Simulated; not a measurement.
# Be2H2 (singlet): trial inputs and their diagnosis at angle Be2–Be1–H3 = 143.8°

3 inputs are run for Be2H2 (singlet) as typed; the log has to tell whether the result can be used and what must change.

The runs use an electronic-structure code, Gaussian basis; the settings change from run to run.

22 further runs of the same task are left out: 12 for a known fault of the program, 4 that didn't finish, 6 set aside as unsound or not needed.

### 1 What is computed

The geometry derives from a PBE0/def2-TZVP stationary point (not a proven minimum). One angle is set to the value named; bond lengths are kept.

4 atoms, charge 0, spin multiplicity 1.

Atoms are counted from 1 here; the program's logs count them from 0.

Bond lengths: Be1–H3 1.348 Å, Be2–H4 1.348 Å.

### 2 Attempt 1

Contents of in.yaml:

```yaml
crystal:
  periodic: [false, false, false]
  atoms:
    - {symbol: Be, position_ang: [-0.369170, 0.000000, 1.000636]}
    - {symbol: Be, position_ang: [0.284947, 0.000000, -1.000636]}
    - {symbol: H, position_ang: [0.049472, 0.000000, 2.281473]}
    - {symbol: H, position_ang: [0.703589, 0.000000, -2.281473]}
basis:
  gaussian: {orbitals: 6-31G}
correlation: {method: fic_mrcisd_q_relaxed, electrons: all, active_space: {window: {electrons: 2, orbitals: 6}, states: [{multiplicity: 1, weights: [1, 1, 1, 0.5]}, {multiplicity: 3, weights: [1]}]}}
```

Started as:

```sh
$ dft run in.yaml --threads 1 --pin off --events-out ev --progress --plain --max-ram 2393MiB
```

What it wrote:

```text
Functional definition: HF
  name "HF"
  cite "Fock, Z. Phys. 61, 126 (1930) doi:10.1007/BF01340294"
  parent pbe
  exchange = exact_x
  correlation = 0
491 factors; integrals over basis functions are off by at most 1.7e-7 eV
mean field evaluation 1: about -825.3015 eV, gradient 1.0e1 eV
mean field evaluation 2: about -825.2875 eV, gradient 1.0e1 eV
mean field evaluation 4: about -826.1410 eV, gradient 3.8e-1 eV
mean field evaluation 8: about -826.1405 eV, gradient 1.8e-4 eV
mean field -826.14053713 eV, -30.3601047615 hartree, gradient 2.3e-6 eV, S^2 0.000000; 0 other end points of the search recorded, 0 dependent functions left out
[... 1 line left out ...]
state -826.52922163 eV, -30.3743886531 hartree
state -822.22050202 eV, -30.2160461282 hartree
state -821.93724596 eV, -30.2056366599 hartree
state -820.39345674 eV, -30.1489034524 hartree
contracted CI cycle   1: correlation -0.00000000 eV, -0.0000000000 hartree, residual 8.19e0 eV
contracted CI cycle   2: correlation -1.38293007 eV, -0.0508217426 hartree, residual 1.67e0 eV
contracted CI cycle   3: correlation -1.44537917 eV, -0.0531167046 hartree, residual 5.35e-1 eV
contracted CI cycle   4: correlation -1.45283217 eV, -0.0533905973 hartree, residual 2.03e-1 eV
contracted CI cycle   5: correlation -1.45399412 eV, -0.0534332984 hartree, residual 7.69e-2 eV
contracted CI cycle   6: correlation -1.45414614 eV, -0.0534388849 hartree, residual 2.70e-2 eV
contracted CI cycle   7: correlation -1.45416535 eV, -0.0534395910 hartree, residual 1.02e-2 eV
contracted CI cycle   8: correlation -1.45416781 eV, -0.0534396812 hartree, residual 3.23e-3 eV
contracted CI cycle   9: correlation -1.45416808 eV, -0.0534396911 hartree, residual 1.16e-3 eV
state -826.52922163 eV, -30.3743886531 hartree; corrected -828.05158097 eV, -30.4303343270 hartree
contracted CI cycle   1: correlation 0.00000000 eV, 0.0000000000 hartree, residual 8.38e0 eV
contracted CI cycle   2: correlation -1.77859077 eV, -0.0653620053 hartree, residual 2.24e0 eV
contracted CI cycle   3: correlation -1.94553328 eV, -0.0714970292 hartree, residual 1.01e0 eV
contracted CI cycle   4: correlation -1.98198637 eV, -0.0728366558 hartree, residual 4.53e-1 eV
contracted CI cycle   5: correlation -1.98775100 eV, -0.0730485021 hartree, residual 1.99e-1 eV
contracted CI cycle   6: correlation -1.98981953 eV, -0.0731245188 hartree, residual 1.82e-1 eV
contracted CI cycle   7: correlation -1.98896058 eV, -0.0730929532 hartree, residual 8.35e-2 eV
contracted CI cycle   8: correlation -1.98911447 eV, -0.0730986085 hartree, residual 3.40e-2 eV
contracted CI cycle   9: correlation -1.98915211 eV, -0.0730999917 hartree, residual 1.43e-2 eV
contracted CI cycle  10: correlation -1.98915790 eV, -0.0731002044 hartree, residual 5.60e-3 eV
contracted CI cycle  11: correlation -1.98915891 eV, -0.0731002416 hartree, residual 2.40e-3 eV
contracted CI cycle  12: correlation -1.98915909 eV, -0.0731002482 hartree, residual 9.40e-4 eV
state -822.22050202 eV, -30.2160461282 hartree; corrected -824.48987446 eV, -30.2994440270 hartree
contracted CI cycle   1: correlation 0.00000000 eV, 0.0000000000 hartree, residual 8.57e0 eV
contracted CI cycle   2: correlation -1.92112792 eV, -0.0706001489 hartree, residual 2.18e0 eV
contracted CI cycle   3: correlation -2.10482978 eV, -0.0773510677 hartree, residual 9.62e-1 eV
contracted CI cycle   4: correlation -2.13521746 eV, -0.0784677944 hartree, residual 3.59e-1 eV
contracted CI cycle   5: correlation -2.14004099 eV, -0.0786450558 hartree, residual 1.43e-1 eV
contracted CI cycle   6: correlation -2.14057840 eV, -0.0786648053 hartree, residual 4.49e-2 eV
contracted CI cycle   7: correlation -2.14063388 eV, -0.0786668441 hartree, residual 1.46e-2 eV
contracted CI cycle   8: correlation -2.14064102 eV, -0.0786671064 hartree, residual 5.88e-3 eV
contracted CI cycle   9: correlation -2.14064207 eV, -0.0786671452 hartree, residual 2.56e-3 eV
contracted CI cycle  10: correlation -2.14064231 eV, -0.0786671540 hartree, residual 1.23e-3 eV
[... 265 lines left out ...]
contracted CI cycle 265: correlation -1.92058008 eV, -0.0705800161 hartree, residual 1.25e-2 eV
contracted CI cycle 266: correlation -1.92057598 eV, -0.0705798656 hartree, residual 9.80e-2 eV
contracted CI cycle 267: correlation -1.92058001 eV, -0.0705800136 hartree, residual 1.24e-2 eV
contracted CI cycle 268: correlation -1.92057998 eV, -0.0705800123 hartree, residual 1.12e-2 eV
contracted CI cycle 269: correlation -1.92058038 eV, -0.0705800270 hartree, residual 8.92e-3 eV
contracted CI cycle 270: correlation -1.92057993 eV, -0.0705800107 hartree, residual 1.19e-2 eV
contracted CI cycle 271: correlation -1.92057987 eV, -0.0705800085 hartree, residual 1.10e-2 eV
contracted CI cycle 272: correlation -1.92058013 eV, -0.0705800180 hartree, residual 8.07e-3 eV
contracted CI cycle 273: correlation -1.92057985 eV, -0.0705800078 hartree, residual 1.23e-2 eV
contracted CI cycle 274: correlation -1.92057971 eV, -0.0705800027 hartree, residual 1.24e-2 eV
contracted CI cycle 275: correlation -1.92058000 eV, -0.0705800133 hartree, residual 8.72e-3 eV
contracted CI cycle 276: correlation -1.92057975 eV, -0.0705800041 hartree, residual 1.35e-2 eV
contracted CI cycle 277: correlation -1.92057932 eV, -0.0705799880 hartree, residual 1.82e-2 eV
contracted CI cycle 278: correlation -1.92057986 eV, -0.0705800081 hartree, residual 1.05e-2 eV
contracted CI cycle 279: correlation -1.92057960 eV, -0.0705799986 hartree, residual 1.61e-2 eV
contracted CI cycle 280: correlation -1.92057460 eV, -0.0705798146 hartree, residual 9.76e-2 eV
contracted CI cycle 281: correlation -1.92057961 eV, -0.0705799988 hartree, residual 1.48e-2 eV
contracted CI cycle 282: correlation -1.92057932 eV, -0.0705799882 hartree, residual 2.15e-2 eV
contracted CI cycle 283: correlation -1.92058136 eV, -0.0705800630 hartree, residual 1.86e-2 eV
contracted CI cycle 284: correlation -1.92057887 eV, -0.0705799718 hartree, residual 2.86e-2 eV
contracted CI cycle 285: correlation -1.92057847 eV, -0.0705799570 hartree, residual 3.83e-2 eV
contracted CI cycle 286: correlation -1.92058063 eV, -0.0705800364 hartree, residual 8.74e-3 eV
contracted CI cycle 287: correlation -1.92055846 eV, -0.0705792214 hartree, residual 4.26e-1 eV
contracted CI cycle 288: correlation -1.92054348 eV, -0.0705786711 hartree, residual 7.33e-1 eV
contracted CI cycle 289: correlation -1.92058031 eV, -0.0705800246 hartree, residual 1.08e-2 eV
contracted CI cycle 290: correlation -1.92058237 eV, -0.0705801003 hartree, residual 3.79e-2 eV
contracted CI cycle 291: correlation -1.92058202 eV, -0.0705800874 hartree, residual 2.81e-2 eV
contracted CI cycle 292: correlation -1.92057735 eV, -0.0705799159 hartree, residual 7.51e-2 eV
contracted CI cycle 293: correlation -1.92058167 eV, -0.0705800746 hartree, residual 2.56e-2 eV
contracted CI cycle 294: correlation -1.92058117 eV, -0.0705800560 hartree, residual 1.16e-2 eV
contracted CI cycle 295: correlation -1.92058182 eV, -0.0705800802 hartree, residual 2.79e-2 eV
contracted CI cycle 296: correlation -1.92058140 eV, -0.0705800648 hartree, residual 2.07e-2 eV
contracted CI cycle 297: correlation -1.92058074 eV, -0.0705800403 hartree, residual 8.60e-3 eV
contracted CI cycle 298: correlation -1.92058123 eV, -0.0705800583 hartree, residual 1.56e-2 eV
contracted CI cycle 299: correlation -1.92058120 eV, -0.0705800573 hartree, residual 1.62e-2 eV
contracted CI cycle 300: correlation -1.92058187 eV, -0.0705800819 hartree, residual 4.43e-2 eV
state -820.39345674 eV, -30.1489034524 hartree; corrected -822.62413775 eV, -30.2308794676 hartree
state -823.84680824 eV, -30.2758117793 hartree
contracted CI cycle   1: correlation -0.00000000 eV, -0.0000000000 hartree, residual 8.15e0 eV
contracted CI cycle   2: correlation -1.45412365 eV, -0.0534380584 hartree, residual 1.72e0 eV
contracted CI cycle   3: correlation -1.52124776 eV, -0.0559048239 hartree, residual 5.74e-1 eV
contracted CI cycle   4: correlation -1.52979567 eV, -0.0562189539 hartree, residual 2.01e-1 eV
contracted CI cycle   5: correlation -1.53122761 eV, -0.0562715768 hartree, residual 1.01e-1 eV
contracted CI cycle   6: correlation -1.53152107 eV, -0.0562823612 hartree, residual 4.71e-2 eV
contracted CI cycle   7: correlation -1.53158084 eV, -0.0562845576 hartree, residual 1.65e-2 eV
contracted CI cycle   8: correlation -1.53158880 eV, -0.0562848504 hartree, residual 6.79e-3 eV
contracted CI cycle   9: correlation -1.53158983 eV, -0.0562848883 hartree, residual 2.14e-3 eV
contracted CI cycle  10: correlation -1.53158995 eV, -0.0562848924 hartree, residual 7.21e-4 eV
state -823.84680824 eV, -30.2758117793 hartree; corrected -825.46078113 eV, -30.3351241891 hartree
WARN: the results are in doubt because the states' residual is 4.4e-2 eV, above 1.6e-3 eV
Total energy: -825.26847785 eV, -30.3280571741 hartree
In doubt: the states' residual is 4.4e-2 eV, above 1.6e-3 eV
```

Wall time 7.5 s (1 thread of INTEL XEON PLATINUM 8581C at 2.10GHz, shared host).

**Diagnosis.** The run did not converge.

### 3 Attempt 2

Contents of in.yaml:

```yaml
crystal:
  periodic: [false, false, false]
  atoms:
    - {symbol: Be, position_ang: [-0.369170, 0.000000, 1.000636]}
    - {symbol: Be, position_ang: [0.284947, 0.000000, -1.000636]}
    - {symbol: H, position_ang: [0.049472, 0.000000, 2.281473]}
    - {symbol: H, position_ang: [0.703589, 0.000000, -2.281473]}
basis:
  gaussian: {orbitals: 6-31G}
correlation: {active_space: {window: {electrons: 2, orbitals: 2}, places: [1, 2]}}
```

Launched as before.

What it wrote:

```text
Error: invalid value for `correlation.active_space`: name one of window, places and ras
```

It took 0.03 s on 1 thread of INTEL XEON PLATINUM 8581C at 2.10GHz, shared host.

Diagnosis: The run was refused. The active space is defined twice. Cure: keep one definition.

### 4 Attempt 3

Contents of in.yaml:

```yaml
crystal:
  periodic: [false, false, false]
  atoms:
    - {symbol: Be, position_ang: [-0.369170, 0.000000, 1.000636]}
    - {symbol: Be, position_ang: [0.284947, 0.000000, -1.000636]}
    - {symbol: H, position_ang: [0.049472, 0.000000, 2.281473]}
    - {symbol: H, position_ang: [0.703589, 0.000000, -2.281473]}
basis:
  gaussian: {orbitals: STO-3G}
correlation: {method: fic_mrcisd_q, electrons: all, active_space: {window: {electrons: 2, orbitals: 2}}}
magnetization: {spin_polarized: true, initial_magnetization: 0}
```

The command is unchanged.

What it wrote:

```text
Error: invalid value for `correlation.active_space`: it starts from restricted Hartree–Fock orbitals; set hamiltonian.xc: hf without magnetization.spin_polarized
```

Wall time 0.03 s (1 thread of INTEL XEON PLATINUM 8581C at 2.10GHz, shared host).

What is wrong: The run was refused. An active space is asked on unrestricted orbitals. Fix: drop spin_polarized: true.

### 5 Summary

| attempt | level | ended | cause | time |
| --- | --- | --- | --- | --- |
| 1 | MRCISD+Q(relaxed)(2,6)/6-31G | not converged | see the log | 7.5 s |
| 2 | CASSCF(2,2)/6-31G | refused | the active space is defined twice | 0.03 s |
| 3 | MRCISD+Q(2,2)/STO-3G | refused | an active space is asked on unrestricted orbitals | 0.03 s |

1 not converged, 2 refused.

Hardware for the timed run behind this: one thread of Intel Xeon Platinum 8581C. The machine was shared with other jobs. The program was a development build.
